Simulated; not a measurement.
# An interface of Cu on ZnSe, part 4 of 4

This session takes ZnSe and sets out to strain Cu to the base's plane, then build the interface, and read its line-up and energy.

DFT PBE, scalar-relativistic, plane waves, PAW.

## 10. The interface relaxed

input.yaml

```yaml
crystal:
  lattice:
    - [5.7317610687, 0.0, 0.0]
    - [0.0, 5.7317610687, 0.0]
    - [0.0, 0.0, 17.6575725749]
  atoms:
    - { symbol: Se, position: [0.25, 0.75, 0.028316463] }
    - { symbol: Se, position: [-0.25, 0.25, 0.028316463] }
    - { symbol: Zn, position: [-0.5, 0.0, 0.109468063] }
    - { symbol: Zn, position: [0.0, 0.5, 0.109468063] }
    - { symbol: Se, position: [-0.25, 0.75, 0.190619663] }
    - { symbol: Se, position: [-0.75, 0.25, 0.190619663] }
    - { symbol: Zn, position: [-1.0, 0.0, 0.2717712631] }
    - { symbol: Zn, position: [-0.5, 0.5, 0.2717712631] }
    - { symbol: Se, position: [-0.75, 0.75, 0.3529228631] }
    - { symbol: Se, position: [-1.25, 0.25, 0.3529228631] }
    - { symbol: Zn, position: [-1.5, 0.0, 0.4340744631] }
    - { symbol: Zn, position: [-1.0, 0.5, 0.4340744631] }
    - { symbol: Cu, position: [-0.5, 1.0, 0.5818863999] }
    - { symbol: Cu, position: [-0.3, 1.4, 0.5818863999] }
    - { symbol: Cu, position: [-0.1, 1.8, 0.5818863999] }
    - { symbol: Cu, position: [0.1, 1.2, 0.5818863999] }
    - { symbol: Cu, position: [0.3, 1.6, 0.5818863999] }
    - { symbol: Cu, position: [-0.7991036759, 0.8997296353, 0.6848237509] }
    - { symbol: Cu, position: [-0.5991036759, 1.2997296353, 0.6848237509] }
    - { symbol: Cu, position: [-0.3991036759, 1.6997296353, 0.6848237509] }
    - { symbol: Cu, position: [-0.1991036759, 1.0997296353, 0.6848237509] }
    - { symbol: Cu, position: [0.0008963241, 1.4997296353, 0.6848237509] }
    - { symbol: Cu, position: [-1.0982073518, 0.7994592706, 0.7877611019] }
    - { symbol: Cu, position: [-0.8982073518, 1.1994592706, 0.7877611019] }
    - { symbol: Cu, position: [-0.6982073518, 1.5994592706, 0.7877611019] }
    - { symbol: Cu, position: [-0.4982073518, 0.9994592706, 0.7877611019] }
    - { symbol: Cu, position: [-0.2982073518, 1.3994592706, 0.7877611019] }
    - { symbol: Cu, position: [-1.3973110277, 0.6991889059, 0.8906984529] }
    - { symbol: Cu, position: [-1.1973110277, 1.0991889059, 0.8906984529] }
    - { symbol: Cu, position: [-0.9973110277, 1.4991889059, 0.8906984529] }
    - { symbol: Cu, position: [-0.7973110277, 0.8991889059, 0.8906984529] }
    - { symbol: Cu, position: [-0.5973110277, 1.2991889059, 0.8906984529] }
basis:
  ecutwfc: 420
kpoints:
  mp_grid: { grid: [6, 6, 2] }
hamiltonian:
  xc: pbe
scf:
  occupations: { method: gaussian, width: 0.1 }
output:
  forces: true
  stress: true
  eigenvalues: true
  populations: true
  write_density: true
  write_potential: true
  elf: true
  volumetric_format: npy
relax:
  adjacent_minimum: "off"
  f_tol: 0.02
  max_steps: 70
  cell: { fix: [a, b, gamma, alpha, beta], stress_tol: 0.15 }
```

Started as:

```sh
$ dft run input.yaml --threads 8 --pin off --max-ram 20480MiB --backend cpu --events-out ev --progress --plain --runs-dir out
```

The log of the run:

```text
Warning: RAYON_NUM_THREADS=8 ignored (pool sized by the plan → 8); use --threads N
Engine: dft, x86_64-unknown-linux-gnu
Pseudopotentials: kind: paw
Pseudopotential: Se, paw, valence charge 16, recommended cutoff 420 eV (normal), Se.paw
Pseudopotential: Zn, paw, valence charge 12, recommended cutoff 420 eV (normal), Zn.paw
Pseudopotential: Cu, paw, valence charge 19, recommended cutoff 420 eV (normal), Cu.paw
Functional definition: PBE
  parameter kappa = 0.804
  parameter beta = 0.06672455060314922
  exchange = pbe_x(kappa = kappa, mu = beta*pi^2/3)
  correlation = pbe_c(beta = beta)
Crystal: 32 atoms, lattice volume = 580.106 Å³
Basis set: ecut = 420 eV, 11391 PW (Γ), exchange–correlation on 80×80×240 points (8 copies of the dense FFT grid, shifted against one another)
Bands: 329, of which v1, the nominal top of the filled ones, is band 274 counted from 1 (273 counted from 0)
Symmetry: 1 space group operations
Space group: P1 (ITA 1), of the structure as read, at distance tolerance 8.3e-5 Å
k-points: 40 of 72 (time reversal used)
Non-local potential: Se, projectors of the file, l = 0: 2, l = 1: 2, l = 2: 3, l = 3: 1
Non-local potential: Zn, projectors of the file, l = 0: 2, l = 1: 2, l = 2: 3, l = 3: 1
Non-local potential: Cu, projectors of the file, l = 0: 3, l = 1: 2, l = 2: 3, l = 3: 1
PAW form: soft (Blöchl's): semilocal exchange-correlation on the pseudo side does not see the compensation charge
PAW one-centre angular grid: Se, 590 points (default); XC on 64 Gauss nodes
PAW one-centre angular grid: Zn, 590 points (default); XC on 64 Gauss nodes
PAW one-centre angular grid: Cu, 590 points (default); XC on 64 Gauss nodes
Initial density: superposition of atomic densities (neutral atoms: chi_scale 0, normalization atom), corrected by the library's trained network
Initial wavefunctions: pseudopotential atomic-orbital guess
Functional: x = pbe(κ = 0.804, μ = 0.2195149727645171), c = pbe(β = 0.06672455060314922)
SCF iter   1: F=—  HF=-185233.853668 eV  |F-HF|=—  |Δ(HF+E_count)|=         —  Δρ=2.99e-3  dr2=1.92e-1  ethr=1.77e-3  ⟨swp⟩=5.6  Hψ=47971  notcnv=0  defer=215
preconditioner: auto → LDOS  [metal: Δε(μ)=0.019 eV  Ē_g=9.088 eV  σ=0.100 eV  W_gap=0.11  n_scr=210 (ndim 8)  ℏωp=27.9 eV  f_vac=0.161  D(μ)=7.64/eV (n_scr^D=36)  β→1.0]
SCF iter   2: F=—  HF=-185233.850018 eV  |F-HF|=—  |Δ(HF+E_count)|=   3.65e-3  Δρ=3.14e-3  dr2=5.47e-2  ethr=3.50e-5  ⟨swp⟩=2.4  Hψ=21080  notcnv=0  defer=664
SCF iter   3: F=—  HF=-185233.847682 eV  |F-HF|=—  |Δ(HF+E_count)|=   2.34e-3  Δρ=2.90e-3  dr2=3.24e-2  ethr=9.97e-6  ⟨swp⟩=2.0  Hψ=22064  notcnv=0  defer=664
SCF iter   4: F=—  HF=-185233.842359 eV  |F-HF|=—  |Δ(HF+E_count)|=   5.32e-3  Δρ=8.57e-4  dr2=3.28e-3  ethr=5.91e-6  ⟨swp⟩=2.0  Hψ=15756  notcnv=0  defer=664
SCF iter   5: F=—  HF=-185233.841851 eV  |F-HF|=—  |Δ(HF+E_count)|=   5.08e-4  Δρ=2.30e-4  dr2=2.17e-4  ethr=5.98e-7  ⟨swp⟩=2.0  Hψ=16850  notcnv=0  defer=664
SCF iter   6: F=—  HF=-185233.841828 eV  |F-HF|=—  |Δ(HF+E_count)|=   2.23e-5  Δρ=5.45e-5  dr2=1.20e-5  ethr=3.96e-8  ⟨swp⟩=2.0  Hψ=16717  notcnv=0  defer=664
SCF iter   7: F=—  HF=-185233.841461 eV  |F-HF|=—  |Δ(HF+E_count)|=   3.67e-4  Δρ=2.39e-5  dr2=3.04e-6  ethr=2.18e-9  ⟨swp⟩=2.0  Hψ=21600  notcnv=0  defer=664
SCF iter   8: F=—  HF=-185233.841461 eV  |F-HF|=—  |Δ(HF+E_count)|=   5.86e-7  Δρ=9.64e-6  dr2=6.15e-7  ethr=5.55e-10  ⟨swp⟩=2.0  Hψ=16890  notcnv=0  defer=664
SCF iter   9: F=—  HF=-185233.841462 eV  |F-HF|=—  |Δ(HF+E_count)|=   1.67e-7  Δρ=5.24e-6  dr2=1.43e-7  ethr=1.12e-10  ⟨swp⟩=2.0  Hψ=16623  notcnv=0  defer=664
SCF iter  10: F=-185233.841462 eV  HF=-185233.841462 eV  |F-HF|=7.25e-9  |Δ(HF+E_count)|=   1.16e-8  Δρ=1.79e-6  dr2=1.98e-8  ethr=1.82e-11  ⟨swp⟩=13.6  Hψ=100964  notcnv=0
SCF 1 converged in 10 iterations: F = -185233.841462 eV  dr2 = 1.98e-8
relax step   1: F+E_penalty+E_count = -185233.84146164 eV  Δ(F+E_penalty+E_count) = +0.000e0 eV  max|allowed force component| = 1.101e0 eV/Å  Δτ_max = 0.0000 Å  P = -2.676 GPa  Ω = 580.106 Å³  fix = [a, b, alpha, beta, gamma]  reactions: a -2.143, b -2.068 GPa; alpha -0.018, beta +0.066, gamma +0.611 GPa/rad  (10 SCF iters, dr2 threshold 1.00e-7 eV, accepted)
Crystal: 32 atoms, lattice volume = 565.421 Å³
Basis set: ecut = 420 eV, 11061 PW (Γ), exchange–correlation on 80×80×240 points (8 copies of the dense FFT grid, shifted against one another)
Initial density: handed on by an earlier stage of this run
Initial wavefunctions: those handed on with the density
iter 1 solved again at ethr=2.75e-4 eV; its pass at ethr=3.10e-3 eV (dr2=1.51e0 eV) is discarded
SCF iter   1: F=—  HF=-185235.001547 eV  |F-HF|=—  |Δ(HF+E_count)|=         —  Δρ=9.86e-3  dr2=1.51e0  ethr=2.75e-4  ⟨swp⟩=2.3  Hψ=55875  notcnv=0
preconditioner: auto → LDOS  [metal: Δε(μ)=0.017 eV  Ē_g=9.220 eV  σ=0.100 eV  W_gap=0.09  n_scr=210 (ndim 8)  ℏωp=28.3 eV  f_vac=0.151  D(μ)=8.19/eV (n_scr^D=48)  β→1.0]
SCF iter   2: F=—  HF=-185235.040163 eV  |F-HF|=—  |Δ(HF+E_count)|=   3.86e-2  Δρ=1.49e-2  dr2=8.08e-1  ethr=2.75e-4  ⟨swp⟩=3.2  Hψ=23175  notcnv=0  defer=6
SCF iter   3: F=—  HF=-185234.852938 eV  |F-HF|=—  |Δ(HF+E_count)|=   1.87e-1  Δρ=2.80e-3  dr2=3.62e-2  ethr=1.47e-4  ⟨swp⟩=2.0  Hψ=20042  notcnv=0  defer=1771
SCF iter   4: F=—  HF=-185234.845845 eV  |F-HF|=—  |Δ(HF+E_count)|=   7.09e-3  Δρ=1.49e-3  dr2=1.01e-2  ethr=6.60e-6  ⟨swp⟩=2.0  Hψ=20434  notcnv=0  defer=1858
SCF iter   5: F=—  HF=-185234.844719 eV  |F-HF|=—  |Δ(HF+E_count)|=   1.13e-3  Δρ=6.65e-4  dr2=2.02e-3  ethr=1.85e-6  ⟨swp⟩=2.0  Hψ=18795  notcnv=0  defer=1858
SCF iter   6: F=—  HF=-185234.844146 eV  |F-HF|=—  |Δ(HF+E_count)|=   5.73e-4  Δρ=2.64e-4  dr2=4.06e-4  ethr=3.68e-7  ⟨swp⟩=2.0  Hψ=21762  notcnv=0  defer=1858
SCF iter   7: F=—  HF=-185234.844140 eV  |F-HF|=—  |Δ(HF+E_count)|=   5.91e-6  Δρ=7.48e-5  dr2=2.71e-5  ethr=7.41e-8  ⟨swp⟩=2.0  Hψ=17738  notcnv=0  defer=1858
SCF iter   8: F=—  HF=-185234.844141 eV  |F-HF|=—  |Δ(HF+E_count)|=   5.70e-7  Δρ=3.98e-5  dr2=6.98e-6  ethr=4.94e-9  ⟨swp⟩=2.0  Hψ=20144  notcnv=0  defer=1858
SCF iter   9: F=-185234.844140 eV  HF=-185234.844141 eV  |F-HF|=5.37e-7  |Δ(HF+E_count)|=   2.71e-7  Δρ=1.23e-5  dr2=8.75e-7  ethr=5.84e-10  ⟨swp⟩=14.2  Hψ=135369  notcnv=0
SCF 2 converged in 9 iterations: F = -185234.844140 eV  dr2 = 8.75e-7
relax step   2: F+E_penalty+E_count = -185234.84414009 eV  Δ(F+E_penalty+E_count) = -1.003e0 eV  max|allowed force component| = 9.218e-1 eV/Å  Δτ_max = 0.1948 Å  P = -2.030 GPa  Ω = 565.421 Å³  energy of the carried Pulay correction = +6.738e-3 eV  fix = [a, b, alpha, beta, gamma]  reactions: a -1.945, b -1.833 GPa; alpha -0.016, beta +0.064, gamma +0.414 GPa/rad  (9 SCF iters, dr2 threshold 3.20e-6 eV, accepted)
Crystal: 32 atoms, lattice volume = 552.786 Å³
Basis set: ecut = 420 eV, 10869 PW (Γ), exchange–correlation on 80×80×240 points (8 copies of the dense FFT grid, shifted against one another)
iter 1 solved again at ethr=2.78e-4 eV; its pass at ethr=3.10e-3 eV (dr2=1.52e0 eV) is discarded
SCF iter   1: F=—  HF=-185235.492154 eV  |F-HF|=—  |Δ(HF+E_count)|=         —  Δρ=9.29e-3  dr2=1.54e0  ethr=2.78e-4  ⟨swp⟩=2.0  Hψ=71057  notcnv=0
preconditioner: auto → LDOS  [metal: Δε(μ)=0.025 eV  Ē_g=9.324 eV  σ=0.100 eV  W_gap=0.14  n_scr=202 (ndim 8)  ℏωp=28.6 eV  f_vac=0.145  D(μ)=6.57/eV (n_scr^D=26)  β→1.0]
SCF iter   2: F=—  HF=-185235.504555 eV  |F-HF|=—  |Δ(HF+E_count)|=   1.24e-2  Δρ=1.31e-2  dr2=7.06e-1  ethr=2.78e-4  ⟨swp⟩=4.0  Hψ=25750  notcnv=0  defer=31
SCF iter   3: F=—  HF=-185235.345314 eV  |F-HF|=—  |Δ(HF+E_count)|=   1.59e-1  Δρ=3.84e-3  dr2=6.73e-2  ethr=1.29e-4  ⟨swp⟩=2.0  Hψ=19656  notcnv=0  defer=1636
SCF iter   4: F=—  HF=-185235.332832 eV  |F-HF|=—  |Δ(HF+E_count)|=   1.25e-2  Δρ=1.31e-3  dr2=7.54e-3  ethr=1.23e-5  ⟨swp⟩=2.0  Hψ=22722  notcnv=0  defer=1849
SCF iter   5: F=—  HF=-185235.332021 eV  |F-HF|=—  |Δ(HF+E_count)|=   8.11e-4  Δρ=4.35e-4  dr2=6.96e-4  ethr=1.38e-6  ⟨swp⟩=2.0  Hψ=17075  notcnv=0  defer=1884
SCF iter   6: F=—  HF=-185235.331759 eV  |F-HF|=—  |Δ(HF+E_count)|=   2.62e-4  Δρ=2.20e-4  dr2=2.03e-4  ethr=1.27e-7  ⟨swp⟩=2.0  Hψ=22163  notcnv=0  defer=1884
SCF iter   7: F=—  HF=-185235.331765 eV  |F-HF|=—  |Δ(HF+E_count)|=   6.19e-6  Δρ=6.91e-5  dr2=2.06e-5  ethr=3.70e-8  ⟨swp⟩=2.0  Hψ=21440  notcnv=0  defer=1884
SCF iter   8: F=—  HF=-185235.331766 eV  |F-HF|=—  |Δ(HF+E_count)|=   5.92e-7  Δρ=3.87e-5  dr2=5.67e-6  ethr=5.84e-10  ⟨swp⟩=16.4  Hψ=151351  notcnv=0
SCF iter   9: F=-185235.331765 eV  HF=-185235.331765 eV  |F-HF|=2.74e-7  |Δ(HF+E_count)|=   4.60e-7  Δρ=9.52e-6  dr2=5.08e-7  ethr=5.84e-10  ⟨swp⟩=11.0  Hψ=130177  notcnv=0
SCF 3 converged in 9 iterations: F = -185235.331765 eV  dr2 = 5.08e-7
relax step   3: F+E_penalty+E_count = -185235.33176494 eV  Δ(F+E_penalty+E_count) = -4.876e-1 eV  max|allowed force component| = 3.348e-1 eV/Å  Δτ_max = 0.1950 Å  P = -0.996 GPa  Ω = 552.786 Å³  energy of the carried Pulay correction = +1.268e-2 eV  fix = [a, b, alpha, beta, gamma]  reactions: a -1.491, b -1.305 GPa; alpha -0.013, beta +0.057, gamma +0.343 GPa/rad  (9 SCF iters, dr2 threshold 3.20e-6 eV, accepted)
[... 14 lines left out ...]
relax step   4: F+E_penalty+E_count = -185235.40553646 eV  Δ(F+E_penalty+E_count) = -7.377e-2 eV  max|allowed force component| = 4.714e-1 eV/Å  Δτ_max = 0.2000 Å  P = -0.163 GPa  Ω = 540.474 Å³  energy of the carried Pulay correction = +1.859e-2 eV  fix = [a, b, alpha, beta, gamma]  reactions: a -0.667, b -0.460 GPa; alpha +0.007, beta -0.007, gamma +0.344 GPa/rad  (9 SCF iters, dr2 threshold 3.20e-6 eV, accepted)
[... 13 lines left out ...]
relax step   5: F+E_penalty+E_count = -185235.49498169 eV  Δ(F+E_penalty+E_count) = -8.945e-2 eV  max|allowed force component| = 6.612e-2 eV/Å  Δτ_max = 0.0955 Å  P = -0.810 GPa  Ω = 546.280 Å³  energy of the carried Pulay correction = +1.578e-2 eV  fix = [a, b, alpha, beta, gamma]  reactions: a -1.294, b -1.125 GPa; alpha +0.003, beta -0.002, gamma +0.418 GPa/rad  (8 SCF iters, dr2 threshold 3.20e-6 eV, accepted)
Crystal: 32 atoms, lattice volume = 546.288 Å³
iter 1 solved again at ethr=1.10e-6 eV; its pass at ethr=3.10e-3 eV (dr2=6.03e-3 eV) is discarded
SCF iter   1: F=—  HF=-185235.498868 eV  |F-HF|=—  |Δ(HF+E_count)|=         —  Δρ=1.13e-3  dr2=6.00e-3  ethr=1.10e-6  ⟨swp⟩=2.9  Hψ=49701  notcnv=0
preconditioner: auto → LDOS  [metal: Δε(μ)=0.009 eV  Ē_g=9.333 eV  σ=0.100 eV  W_gap=0.05  n_scr=202 (ndim 8)  ℏωp=28.8 eV  f_vac=0.141  D(μ)=5.78/eV (n_scr^D=26)  β→1.0]
SCF iter   2: F=—  HF=-185235.498318 eV  |F-HF|=—  |Δ(HF+E_count)|=   5.49e-4  Δρ=7.80e-4  dr2=4.69e-3  ethr=1.10e-6  ⟨swp⟩=2.1  Hψ=22465  notcnv=0
SCF iter   3: F=—  HF=-185235.497300 eV  |F-HF|=—  |Δ(HF+E_count)|=   1.02e-3  Δρ=5.71e-4  dr2=1.17e-3  ethr=8.57e-7  ⟨swp⟩=2.0  Hψ=20559  notcnv=0
SCF iter   4: F=—  HF=-185235.497070 eV  |F-HF|=—  |Δ(HF+E_count)|=   2.30e-4  Δρ=1.48e-4  dr2=8.67e-5  ethr=2.14e-7  ⟨swp⟩=2.0  Hψ=23601  notcnv=0
SCF iter   5: F=—  HF=-185235.496787 eV  |F-HF|=—  |Δ(HF+E_count)|=   2.83e-4  Δρ=3.22e-5  dr2=3.32e-6  ethr=1.58e-8  ⟨swp⟩=2.0  Hψ=24007  notcnv=0
SCF iter   6: F=—  HF=-185235.496788 eV  |F-HF|=—  |Δ(HF+E_count)|=   8.24e-7  Δρ=2.26e-5  dr2=1.62e-6  ethr=6.05e-10  ⟨swp⟩=2.2  Hψ=24174  notcnv=0
SCF iter   7: F=-185235.496788 eV  HF=-185235.496788 eV  |F-HF|=5.59e-8  |Δ(HF+E_count)|=   3.48e-8  Δρ=6.38e-6  dr2=1.33e-7  ethr=4.99e-11  ⟨swp⟩=10.3  Hψ=115132  notcnv=0
SCF 6 converged in 7 iterations: F = -185235.496788 eV  dr2 = 1.33e-7
relax step   6: F+E_penalty+E_count = -185235.49678769 eV  Δ(F+E_penalty+E_count) = -1.806e-3 eV  max|allowed force component| = 3.384e-2 eV/Å  Δτ_max = 0.0140 Å  P = -0.752 GPa  Ω = 546.288 Å³  energy of the carried Pulay correction = +1.578e-2 eV  fix = [a, b, alpha, beta, gamma]  reactions: a -1.233, b -1.080 GPa; alpha +0.006, beta -0.004, gamma +0.433 GPa/rad  (7 SCF iters, dr2 threshold 2.73e-7 eV, accepted)
Crystal: 32 atoms, lattice volume = 546.461 Å³
iter 1 solved again at ethr=2.41e-7 eV; its pass at ethr=3.10e-3 eV (dr2=1.32e-3 eV) is discarded
SCF iter   1: F=—  HF=-185235.497590 eV  |F-HF|=—  |Δ(HF+E_count)|=         —  Δρ=3.89e-4  dr2=1.32e-3  ethr=2.41e-7  ⟨swp⟩=3.0  Hψ=50131  notcnv=0
preconditioner: auto → LDOS  [metal: Δε(μ)=0.008 eV  Ē_g=9.328 eV  σ=0.100 eV  W_gap=0.04  n_scr=202 (ndim 8)  ℏωp=28.8 eV  f_vac=0.141  D(μ)=5.76/eV (n_scr^D=26)  β→1.0]
SCF iter   2: F=—  HF=-185235.497446 eV  |F-HF|=—  |Δ(HF+E_count)|=   1.44e-4  Δρ=3.05e-4  dr2=4.94e-4  ethr=2.40e-7  ⟨swp⟩=2.0  Hψ=23327  notcnv=0
SCF iter   3: F=—  HF=-185235.497442 eV  |F-HF|=—  |Δ(HF+E_count)|=   3.32e-6  Δρ=3.86e-4  dr2=4.68e-4  ethr=9.02e-8  ⟨swp⟩=2.0  Hψ=23466  notcnv=0
SCF iter   4: F=—  HF=-185235.497338 eV  |F-HF|=—  |Δ(HF+E_count)|=   1.04e-4  Δρ=5.59e-5  dr2=1.31e-5  ethr=8.54e-8  ⟨swp⟩=2.0  Hψ=17658  notcnv=0
SCF iter   5: F=—  HF=-185235.497070 eV  |F-HF|=—  |Δ(HF+E_count)|=   2.68e-4  Δρ=1.74e-5  dr2=1.00e-6  ethr=2.40e-9  ⟨swp⟩=2.0  Hψ=24123  notcnv=0
SCF iter   6: F=—  HF=-185235.497070 eV  |F-HF|=—  |Δ(HF+E_count)|=   1.14e-7  Δρ=6.36e-6  dr2=1.40e-7  ethr=1.82e-10  ⟨swp⟩=2.0  Hψ=22429  notcnv=0
```

It took 29 min on 8 threads of AMD EPYC 7R43 (Zen 3), shared host.

It was stopped at the time limit.

## 11. What came out

This closing draws on all 4 parts.

```
                                quantity           value
strain of the film in the plane (xx, yy)  -0.1 %, -0.1 %
               strain energy of the film      0 meV/atom
```
